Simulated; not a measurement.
# Al4NF: what a guessed cell relaxes into, part 3 of 3

The task: take a trial cell of Al4NF to zero force and stress.

DFT PBE, scalar-relativistic, plane waves, PAW.

## 6. Relaxation on the finer mesh

The end of the coarse run is made exact in the group found at a tolerance of 0.06 Å and reduced to its primitive cell.

File input.yaml:

```yaml
crystal:
  lattice:
    - [4.4929076742, 0.0, 0.0]
    - [0.0, 4.4929076742, 0.0]
    - [0.0, 0.0, 4.4929076742]
  atoms:
    - { symbol: Al, position: [0.2380188656, 0.2380188656, 0.7619811344] }
    - { symbol: Al, position: [0.2380188656, 0.7619811344, 0.2380188656] }
    - { symbol: Al, position: [0.7619811344, 0.2380188656, 0.2380188656] }
    - { symbol: Al, position: [0.7619811344, 0.7619811344, 0.7619811344] }
    - { symbol: "N", position: [0.0, 0.0, 0.0] }
    - { symbol: F, position: [0.5, 0.5, 0.5] }
basis:
  ecutwfc: 420
kpoints:
  mp_grid: { grid: [8, 8, 8] }
hamiltonian:
  xc: pbe
scf:
  occupations: { method: gaussian, width: 0.1 }
output:
  forces: true
  stress: true
  eigenvalues: true
relax:
  adjacent_minimum: "off"
  f_tol: 0.01
  max_steps: 80
  cell: { stress_tol: 0.05 }
```

Run with:

```
$ dft run input.yaml --threads 1 --pin off --max-ram 2560MiB --backend cpu --events-out ev --progress --plain --runs-dir out
```

The program printed:

```text
Warning: RAYON_NUM_THREADS=1 ignored (pool sized by the plan → 1); use --threads N
Engine: dft, x86_64-unknown-linux-gnu
Pseudopotentials: kind: paw
Pseudopotential: Al, paw, valence charge 3, recommended cutoff 420 eV (normal), Al.paw
Pseudopotential: N, paw, valence charge 5, recommended cutoff 420 eV (normal), N.paw
Pseudopotential: F, paw, valence charge 7, recommended cutoff 420 eV (normal), F.paw
Functional definition: PBE
  parameter kappa = 0.804
  parameter beta = 0.06672455060314922
  exchange = pbe_x(kappa = kappa, mu = beta*pi^2/3)
  correlation = pbe_c(beta = beta)
Crystal: 6 atoms, lattice volume = 90.695 Å³
Basis set: ecut = 420 eV, 1791 PW (Γ), exchange–correlation on 64×64×64 points (8 copies of the dense FFT grid, shifted against one another)
Bands: 18, of which v1, the nominal top of the filled ones, is band 12 counted from 1 (11 counted from 0)
Symmetry: 24 space group operations
Space group: P-43m (ITA 215), of the structure as read, at distance tolerance 4.5e-5 Å
k-points: 35 of 512 (time reversal used)
Non-local potential: Al, projectors of the file, l = 0: 2, l = 1: 2, l = 2: 1
Non-local potential: N, projectors of the file, l = 0: 2, l = 1: 2, l = 2: 1
Non-local potential: F, projectors of the file, l = 0: 2, l = 1: 2, l = 2: 1
PAW form: soft (Blöchl's): semilocal exchange-correlation on the pseudo side does not see the compensation charge
PAW one-centre angular grid: Al, 110 points (default); XC on 64 Gauss nodes
PAW one-centre angular grid: N, 110 points (default); XC on 64 Gauss nodes
PAW one-centre angular grid: F, 110 points (default); XC on 64 Gauss nodes
Initial density: superposition of atomic densities (neutral atoms: chi_scale 0, normalization atom), corrected by the library's trained network
Initial wavefunctions: pseudopotential atomic-orbital guess
Functional: x = pbe(κ = 0.804, μ = 0.2195149727645171), c = pbe(β = 0.06672455060314922)
SCF iter   1: F=—  HF=-3341.981196 eV  |F-HF|=—  |Δ(HF+E_count)|=         —  Δρ=4.56e-3  dr2=2.21e-2  ethr=1.77e-3  ⟨swp⟩=8.2  Hψ=4259  notcnv=0
preconditioner: auto → Kerker (q_TF=auto, 2.186 Å⁻¹)  [metal: Δε(μ)=0.033 eV  Ē_g=9.437 eV  σ=0.100 eV  W_gap=0.18  n_scr=18 (ndim 8)  ℏωp=18.3 eV  f_vac=0.000  D(μ)=2.13/eV (n_scr^D=18)]
SCF iter   2: F=—  HF=-3341.980449 eV  |F-HF|=—  |Δ(HF+E_count)|=   7.47e-4  Δρ=3.03e-3  dr2=1.03e-2  ethr=9.21e-5  ⟨swp⟩=1.0  Hψ=910  notcnv=0
SCF iter   3: F=—  HF=-3341.979187 eV  |F-HF|=—  |Δ(HF+E_count)|=   1.26e-3  Δρ=6.26e-4  dr2=3.75e-4  ethr=4.28e-5  ⟨swp⟩=2.2  Hψ=822  notcnv=0
SCF iter   4: F=—  HF=-3341.979102 eV  |F-HF|=—  |Δ(HF+E_count)|=   8.52e-5  Δρ=2.94e-4  dr2=9.52e-5  ethr=1.56e-6  ⟨swp⟩=2.1  Hψ=955  notcnv=0
SCF iter   5: F=—  HF=-3341.979011 eV  |F-HF|=—  |Δ(HF+E_count)|=   9.10e-5  Δρ=1.07e-4  dr2=1.13e-5  ethr=3.97e-7  ⟨swp⟩=2.1  Hψ=973  notcnv=0
SCF iter   6: F=—  HF=-3341.979009 eV  |F-HF|=—  |Δ(HF+E_count)|=   1.67e-6  Δρ=4.17e-5  dr2=2.20e-6  ethr=4.71e-8  ⟨swp⟩=2.9  Hψ=1019  notcnv=0
SCF iter   7: F=-3341.979009 eV  HF=-3341.979009 eV  |F-HF|=1.64e-8  |Δ(HF+E_count)|=   4.20e-7  Δρ=9.23e-6  dr2=6.56e-8  ethr=4.17e-10  ⟨swp⟩=6.2  Hψ=3123  notcnv=0
SCF 1 converged in 7 iterations: F = -3341.979009 eV  dr2 = 6.56e-8
relax step   1: F+E_penalty+E_count = -3341.97900868 eV  Δ(F+E_penalty+E_count) = +0.000e0 eV  max|allowed force component| = 4.920e-2 eV/Å  Δτ_max = 0.0000 Å  P = +0.015 GPa  Ω = 90.695 Å³  (7 SCF iters, dr2 threshold 1.00e-7 eV, accepted)
Crystal: 6 atoms, lattice volume = 90.774 Å³
Initial density: handed on by an earlier stage of this run
Initial wavefunctions: those handed on with the density
iter 1 solved again at ethr=4.35e-7 eV; its pass at ethr=3.10e-3 eV (dr2=1.05e-4 eV) is discarded
SCF iter   1: F=—  HF=-3341.979456 eV  |F-HF|=—  |Δ(HF+E_count)|=         —  Δρ=3.14e-4  dr2=1.07e-4  ethr=4.35e-7  ⟨swp⟩=1.0  Hψ=3322  notcnv=0
preconditioner: auto → Kerker (q_TF=auto, 2.186 Å⁻¹)  [metal: Δε(μ)=0.035 eV  Ē_g=9.410 eV  σ=0.100 eV  W_gap=0.19  n_scr=18 (ndim 8)  ℏωp=18.3 eV  f_vac=0.000  D(μ)=2.09/eV (n_scr^D=18)]
SCF iter   2: F=—  HF=-3341.979352 eV  |F-HF|=—  |Δ(HF+E_count)|=   1.04e-4  Δρ=1.05e-4  dr2=1.63e-5  ethr=4.35e-7  ⟨swp⟩=2.0  Hψ=957  notcnv=0
SCF iter   3: F=—  HF=-3341.979349 eV  |F-HF|=—  |Δ(HF+E_count)|=   2.76e-6  Δρ=6.81e-5  dr2=7.22e-6  ethr=6.77e-8  ⟨swp⟩=1.0  Hψ=630  notcnv=0
SCF iter   4: F=—  HF=-3341.979347 eV  |F-HF|=—  |Δ(HF+E_count)|=   2.44e-6  Δρ=1.82e-5  dr2=2.09e-7  ethr=3.01e-8  ⟨swp⟩=2.7  Hψ=1066  notcnv=0
SCF iter   5: F=-3341.979347 eV  HF=-3341.979347 eV  |F-HF|=7.60e-9  |Δ(HF+E_count)|=   3.58e-8  Δρ=6.49e-6  dr2=2.40e-8  ethr=6.31e-10  ⟨swp⟩=5.0  Hψ=2655  notcnv=0
SCF 2 converged in 5 iterations: F = -3341.979347 eV  dr2 = 2.40e-8
relax step   2: F+E_penalty+E_count = -3341.97934687 eV  Δ(F+E_penalty+E_count) = -3.382e-4 eV  max|allowed force component| = 2.774e-2 eV/Å  Δτ_max = 0.0017 Å  P = +0.008 GPa  Ω = 90.774 Å³  energy of the carried Pulay correction = -1.266e-4 eV  (5 SCF iters, dr2 threshold 1.51e-7 eV, accepted)
Crystal: 6 atoms, lattice volume = 90.876 Å³
iter 1 solved again at ethr=6.98e-7 eV; its pass at ethr=3.10e-3 eV (dr2=1.68e-4 eV) is discarded
SCF iter   1: F=—  HF=-3341.979535 eV  |F-HF|=—  |Δ(HF+E_count)|=         —  Δρ=3.99e-4  dr2=1.72e-4  ethr=6.98e-7  ⟨swp⟩=1.0  Hψ=3322  notcnv=0
preconditioner: auto → Kerker (q_TF=auto, 2.185 Å⁻¹)  [metal: Δε(μ)=0.028 eV  Ē_g=9.402 eV  σ=0.100 eV  W_gap=0.16  n_scr=18 (ndim 8)  ℏωp=18.3 eV  f_vac=0.000  D(μ)=2.07/eV (n_scr^D=18)]
SCF iter   2: F=—  HF=-3341.979499 eV  |F-HF|=—  |Δ(HF+E_count)|=   3.59e-5  Δρ=1.31e-4  dr2=2.59e-5  ethr=6.98e-7  ⟨swp⟩=2.0  Hψ=957  notcnv=0
SCF iter   3: F=—  HF=-3341.979406 eV  |F-HF|=—  |Δ(HF+E_count)|=   9.36e-5  Δρ=8.48e-5  dr2=1.15e-5  ethr=1.08e-7  ⟨swp⟩=1.0  Hψ=630  notcnv=0
SCF iter   4: F=—  HF=-3341.979402 eV  |F-HF|=—  |Δ(HF+E_count)|=   3.91e-6  Δρ=2.18e-5  dr2=3.19e-7  ethr=4.78e-8  ⟨swp⟩=2.7  Hψ=1078  notcnv=0
SCF iter   5: F=-3341.979402 eV  HF=-3341.979402 eV  |F-HF|=1.17e-8  |Δ(HF+E_count)|=   5.21e-8  Δρ=7.96e-6  dr2=3.65e-8  ethr=2.00e-10  ⟨swp⟩=5.1  Hψ=2822  notcnv=0
SCF 3 converged in 5 iterations: F = -3341.979402 eV  dr2 = 3.65e-8
relax step   3: F+E_penalty+E_count = -3341.97940168 eV  Δ(F+E_penalty+E_count) = -5.481e-5 eV  max|allowed force component| = 6.103e-5 eV/Å  Δτ_max = 0.0022 Å  P = +0.001 GPa  Ω = 90.876 Å³  energy of the carried Pulay correction = -2.893e-4 eV  (5 SCF iters, dr2 threshold 4.81e-8 eV, accepted)
Initial wavefunctions: pseudopotential atomic-orbital guess (no wavefunctions were taken with the density)
iter 1 solved again at ethr=7.26e-8 eV; its pass at ethr=3.10e-3 eV (dr2=1.74e-5 eV) is discarded
SCF iter   1: F=—  HF=-3341.979844 eV  |F-HF|=—  |Δ(HF+E_count)|=         —  Δρ=1.50e-5  dr2=5.09e-8  ethr=7.26e-8  ⟨swp⟩=3.0  Hψ=5841  notcnv=0
preconditioner: auto → Kerker (q_TF=auto, 2.185 Å⁻¹)  [metal: Δε(μ)=0.031 eV  Ē_g=9.397 eV  σ=0.100 eV  W_gap=0.17  n_scr=18 (ndim 8)  ℏωp=18.3 eV  f_vac=0.000  D(μ)=2.07/eV (n_scr^D=18)]
SCF iter   2: F=—  HF=-3341.979756 eV  |F-HF|=—  |Δ(HF+E_count)|=   8.85e-5  Δρ=8.16e-6  dr2=1.57e-8  ethr=2.12e-10  ⟨swp⟩=2.0  Hψ=1060  notcnv=0
SCF iter   3: F=—  HF=-3341.979756 eV  |F-HF|=—  |Δ(HF+E_count)|=   8.50e-9  Δρ=9.44e-7  dr2=1.07e-9  ethr=6.52e-11  ⟨swp⟩=2.0  Hψ=1014  notcnv=0
SCF iter   4: F=—  HF=-3341.979756 eV  |F-HF|=—  |Δ(HF+E_count)|=  6.64e-11  Δρ=5.19e-7  dr2=3.20e-10  ethr=4.45e-12  ⟨swp⟩=2.6  Hψ=1080  notcnv=0
SCF iter   5: F=—  HF=-3341.979756 eV  |F-HF|=—  |Δ(HF+E_count)|=  1.64e-11  Δρ=3.29e-7  dr2=1.24e-10  ethr=1.33e-12  ⟨swp⟩=2.4  Hψ=1067  notcnv=0
SCF iter   6: F=-3341.979756 eV  HF=-3341.979756 eV  |F-HF|=2.73e-12  |Δ(HF+E_count)|=  2.00e-11  Δρ=8.21e-8  dr2=4.82e-12  ethr=1.00e-12  ⟨swp⟩=4.3  Hψ=1953  notcnv=0
SCF 4 converged in 6 iterations: F = -3341.979756 eV  dr2 = 4.82e-12
relax step   4: F+E_penalty+E_count = -3341.97975591 eV  Δ(F+E_penalty+E_count) = -3.542e-4 eV  max|allowed force component| = 5.746e-5 eV/Å  Δτ_max = 0.0000 Å  P = +0.008 GPa  Ω = 90.876 Å³  stress off target by 7.52e-3 GPa  SCF on the basis re-selected at this cell (its energy is not comparable with the rows above)  (6 SCF iters)
basis re-selected at this cell: Δ(F+E_penalty+E_count) = -3.542e-4 eV, ΔP = +0.006 GPa vs the last step (what re-selecting the basis moved, of the pressure what is left beyond the Pulay correction that the steps carried, after the strain that the cell walked since its last selection, with what the two solves' SCF thresholds leave and, on support functions, any second-order correction that the steps lacked; it is no measure of the basis error at this ecutwfc). This SCF's stress stands 7.52e-3 GPa from its target on what of the cell is left free (relax.cell.stress_tol is 5.00e-2 GPa) and its largest allowed force component is 5.75e-5 eV/Å (relax.f_tol is 1.00e-2 eV/Å): within both
SCF converged after 6 iterations
Free energy (F): -3341.979756 eV
Harris-Foulkes:  -3341.979756 eV  (|F-HF|=2.73e-12)
Internal energy: -3341.969382 eV  (E = F + TS)
E sigma→0 (E₀):  -3341.974569 eV
Entropy (-TS):   -0.010374 eV (-1.729 meV/atom)
Fermi energy:    7.094741 eV
--- Per-component energies (eV) ---
  E_band       = -29.007468
  E_kinetic    = 432.177201
  E_local      = -1077.335256  (includes V_loc(G=0)·N_el)
  E_nonlocal   = 158.219267
  E_hartree    = 425.189013
  E_xc         = -297.336100
  E_vxc        = -292.756010  (∫ρ·V_xc dr)
  E_paw        = -2196.824782  (= ΣΔE_a)
  E_vpaw       = -99.692858  (= ΣTr[D̂ρ^β])
  E_aug_tail   = 0.002141  (compensation charges beyond the density's cutoff)
  E_ewald      = -786.060866
  E_smearing   = -0.010374  (= −TS)
  E_closure    = 0.000000  (closes the sum)
  Σ components = -3341.979756   (vs F -3341.979756, Δ=0.00e0)
--- Forces (eV/Å), atoms counted from 1 ---
  atom   1  Al    -0.00005746    -0.00005746     0.00005746
  atom   2  Al    -0.00005746     0.00005746    -0.00005746
  atom   3  Al     0.00005746    -0.00005746    -0.00005746
  atom   4  Al     0.00005746     0.00005746     0.00005746
  atom   5  N     -0.00000000    -0.00000000    -0.00000000
  atom   6  F      0.00000000     0.00000000     0.00000000
  max |Σ_I F_I| component: 2.72e-17 eV/Å
--- Stress (GPa, compression-positive) ---
        0.007517       0.000000      -0.000000
        0.000000       0.007517       0.000000
       -0.000000      -0.000000       0.007517
  P = ⅓ Tr σ = 0.0075 GPa (0.075 kbar)
--- Band table (eV; the first three rows and the last of 35) ---
  k-point 0: bands = ["-20.2929", "-9.0234", "-2.3715", "-2.3715", "-2.3715", "0.5155", "1.4512", "1.4512", "1.4512", "4.4609", "4.4609", "8.9000", "8.9000", "8.9000", "11.0322", "11.0322", "11.0322", "11.6600"]
  k-point 1: bands = ["-20.2922", "-9.0127", "-2.4214", "-2.3627", "-2.3627", "0.2607", "1.4582", "1.4582", "1.6771", "4.5675", "4.6711", "8.7023", "8.8410", "8.8410", "9.7128", "10.5867", "10.5867", "11.8048"]
  k-point 2: bands = ["-20.2905", "-8.9865", "-2.5331", "-2.3412", "-2.3412", "-0.1871", "1.4751", "1.4751", "2.1543", "4.8866", "4.9394", "8.3355", "8.6414", "8.6735", "8.6735", "9.9973", "9.9973", "12.0778"]
  k-point 34: bands = ["-20.2799", "-8.7888", "-2.5963", "-2.5963", "-2.5963", "0.3082", "0.3082", "0.3082", "4.9238", "4.9238", "4.9238", "7.1219", "7.1219", "7.1219", "7.8207", "11.4431", "14.5631", "14.5631"]
--- Relaxed structure (3 steps of the walk, 3 accepted, 1 SCFs on fresh bases) ---
  F+E_penalty+E_count = -3341.97975591 eV   max|allowed force component| = 5.746e-5 eV/Å   (the final SCF, on the basis selected at the relaxed cell)
  cell:  # Å, volume = 90.8758 Å³
    - [4.495893643614028, -4.012354050806738e-36, 7.101866669927932e-34]
    - [-8.024708101613486e-36, 4.495893643614028, -1.925929944387236e-34]
    - [7.101866669927932e-34, -1.925929944387236e-34, 4.495893643614028]
  atoms:
    - { symbol: Al, position: [0.2375109957435264, 0.2375109957435264, 0.7624890042564736] }
    - { symbol: Al, position: [0.2375109957435264, 0.7624890042564736, 0.2375109957435264] }
    - { symbol: Al, position: [0.7624890042564736, 0.2375109957435264, 0.2375109957435264] }
    - { symbol: Al, position: [0.7624890042564736, 0.7624890042564736, 0.7624890042564736] }
    - { symbol: N, position: [-1.2056063381167935e-35, -8.043804822367878e-21, -4.7628892370046175e-36] }
    - { symbol: F, position: [0.5, 0.5, 0.5] }
```

It took 50 s on 1 thread of Intel Xeon at 2.50GHz (Skylake/Cascade Lake), shared host; peak memory 0.37 GiB.

The steps of the relaxation:

| step | E - E(step 1) (eV/cell) | largest force component (eV/Å) | pressure (GPa) | volume (Å³) |
| --- | --- | --- | --- | --- |
| 1 | 0.0000 | 0.0492 | 0.01 | 90.69 |
| 2 | -0.0003 | 0.0277 | 0.01 | 90.77 |
| 3 | -0.0004 | 0.0001 | 0.00 | 90.88 |
| 4 | -0.0007 | 0.0001 | 0.01 | 90.88 |

Step 1 is the start. Step 4 repeats the geometry before it on a plane-wave basis chosen anew for that cell, so its energy need not be comparable with the rows above.

|  | before | after | change |
| --- | --- | --- | --- |
| a (Å) | 4.493 | 4.496 | +0.1 % |
| b (Å) | 4.493 | 4.496 | +0.1 % |
| c (Å) | 4.493 | 4.496 | +0.1 % |
| volume (Å³/atom) | 15.12 | 15.15 | +0.2 % |
| shortest distance (Å) | 1.852 | 1.850 | -0.1 % |
| space group (0.01 Å) | P-43m | P-43m | same |

The run keeps the 24 symmetry operations of the start, so it could not have lowered the symmetry.

## 7. What came out

This closing draws on all 3 parts. Changes of volume or cell count from the first structure of part 1.

| quantity | value |
| --- | --- |
| symmetry at the end (tolerance 0.05 Å) | space group P-43m (No. 215) |
| conventional cell | a = 4.496 Å, b = 4.496 Å, c = 4.496 Å, α = 90.00°, β = 90.00°, γ = 90.00° |
| volume | 15.15 Å³/atom |
| energy over the elements (uncorrected; H, N, O, F and Cl as molecules) | -0.39 eV/atom |
| gap on the mesh | none (metal) |

**Reading.** The space group P-43m (No. 215) is kept, and the volume per atom grows by 33.1 % from the first guess. It lies below the elements, which doesn't yet make it stable: competing phases were not computed in this session. No finished test with a distortion of lower symmetry is shown, so the end may be a saddle point. A spin-polarised run here lost its starting moments, which speaks against magnetism, though one start doesn't rule it out. Where forces pass 15 eV/Å atoms stand far too close, the PAW spheres overlap strongly and those numbers are rough. Other magnetic orders were not searched.
